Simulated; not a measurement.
# B3LYP/6-31G(d) (spherical functions) run of C2H5Br (bromoethane)

Wanted: energy and forces of C2H5Br (bromoethane). 

Program for the calculation: unnamed code.

1 further run of the same task is left out (set aside as unsound or not needed).

**What was measured.**

NIST CCCBDB quotes, for the gas: dipole moment 2.03 D.

How close the calculation comes is told below.

### 1 The system as given

The species is C2H5Br (8 atoms), meant as a singlet with charge 0. As SMILES, `CCBr`. The shape is that of a PBE0-D4/def2-TZVP optimisation.

Bond lengths: C1–C2 1.506 Å, C2–Br3 1.950 Å, C1–H4 1.095 Å, C1–H5 1.091 Å, C1–H6 1.091 Å, C2–H7 1.088 Å, C2–H8 1.088 Å. Some angles: C1–C2–Br3 111.6°, C1–C2–H7 112.5°, C1–C2–H8 112.5°, Br3–C2–H7 105.3°, Br3–C2–H8 105.3°, C2–C1–H4 109.4°, C2–C1–H5 111.3°, C2–C1–H6 111.3°, H7–C2–H8 109.2°, H4–C1–H5 108.3°.

### 2 Energy and gradient at B3LYP/6-31G(d) (spherical functions)

The input, run.yaml:

```yaml
crystal:
  periodic: [false, false, false]
  atoms:
    - {symbol: C, position_ang: [-0.429100, 0.590100, -0.328800]}
    - {symbol: C, position_ang: [0.243000, -0.639200, 0.222500]}
    - {symbol: Br, position_ang: [1.994500, -0.223400, 0.972400]}
    - {symbol: H, position_ang: [-1.406200, 0.316400, -0.739300]}
    - {symbol: H, position_ang: [0.162900, 1.040400, -1.126700]}
    - {symbol: H, position_ang: [-0.582800, 1.339300, 0.449000]}
    - {symbol: H, position_ang: [0.428800, -1.390300, -0.542500]}
    - {symbol: H, position_ang: [-0.318900, -1.090600, 1.037600]}
basis:
  gaussian: {orbitals: 6-31G_st_-spherical.json}
accuracy: high
output: {forces: true, orbitals: {seedname: orbitals}}
hamiltonian: {xc: {name: B3LYP}}
```

The basis set 6-31G* is read from a file made from the Basis Set Exchange's data (not shown).

Launch:

```bash
$ dft run run.yaml --threads 1 --pin off --max-ram 2610MiB --events-out events.jsonl --progress --plain --runs-dir runs
```

Output:

```text
Warning: RAYON_NUM_THREADS=1 ignored (pool sized by the plan → 1); use --threads N
Functional definition: B3LYP
  name "B3LYP"
  parameter a0 = 0.2
  parameter ax = 0.72
  parameter ac = 0.81
  exchange = (1 - a0 - ax)*slater_x + ax*b88_x + a0*exact_x
  correlation = (1 - ac)*vwn_rpa_c + ac*lyp_c
1553 factors; integrals over basis functions are off by at most 4.3e-9 eV
mean field evaluation 1: about -72190.5716 eV, gradient 4.0e1 eV
mean field evaluation 2: about -72188.2680 eV, gradient 4.9e1 eV
mean field evaluation 4: about -72194.4228 eV, gradient 1.9e0 eV
mean field evaluation 8: about -72194.5892 eV, gradient 1.4e-1 eV
mean field evaluation 16: about -72194.5892 eV, gradient 1.4e-5 eV
mean field -72194.58921512 eV, -2653.1022184055 hartree, gradient 2.6e-8 eV, S^2 0.000000; 0 other end points of the search recorded, 0 dependent functions left out
the calculation of the forces begins
reference -72194.58924643 eV, -2653.1022195560 hartree; 26, 26 occupied and 44, 44 virtual orbitals, 1553 factors
Total energy: -72194.58924643 eV, -2653.1022195560 hartree
Atom 0 at    -0.429100     0.590100    -0.328800 Å, force    -0.140014     0.187172    -0.101001 eV/Å
Atom 1 at     0.243000    -0.639200     0.222500 Å, force    -0.231583    -0.298504    -0.053928 eV/Å
Atom 2 at     1.994500    -0.223400     0.972400 Å, force     0.569989     0.112452     0.248489 eV/Å
Atom 3 at    -1.406200     0.316400    -0.739300 Å, force    -0.109362    -0.017897    -0.048319 eV/Å
Atom 4 at     0.162900     1.040400    -1.126700 Å, force     0.045958     0.059828    -0.087716 eV/Å
Atom 5 at    -0.582800     1.339300     0.449000 Å, force    -0.027837     0.089383     0.067693 eV/Å
Atom 6 at     0.428800    -1.390300    -0.542500 Å, force    -0.026441    -0.077176    -0.069754 eV/Å
Atom 7 at    -0.318900    -1.090600     1.037600 Å, force    -0.080710    -0.055257     0.044537 eV/Å
Dipole moment:    -0.421548    -0.061484    -0.187818 e Å
```

Wall time 6.9 s (1 thread of Arm Neoverse V2, shared host).

### 3 Results

Level: B3LYP/6-31G* (spherical functions).

```
                quantity           value
            total energy  -2653.10222 Eh
           dipole moment          2.24 D
             HOMO energy        -7.45 eV
             LUMO energy         0.12 eV
           HOMO–LUMO gap         7.56 eV
largest force on an atom      0.632 eV/Å
```

**Reading.** Mulliken charges run from -0.44 on C1 to +0.19 on H8. The largest force is 0.63 eV/Å: the shape isn't a stationary point for this species at this level. The measured dipole moment is 2.03 D (NIST CCCBDB); the computed value is 0.21 D (10 %) too high.
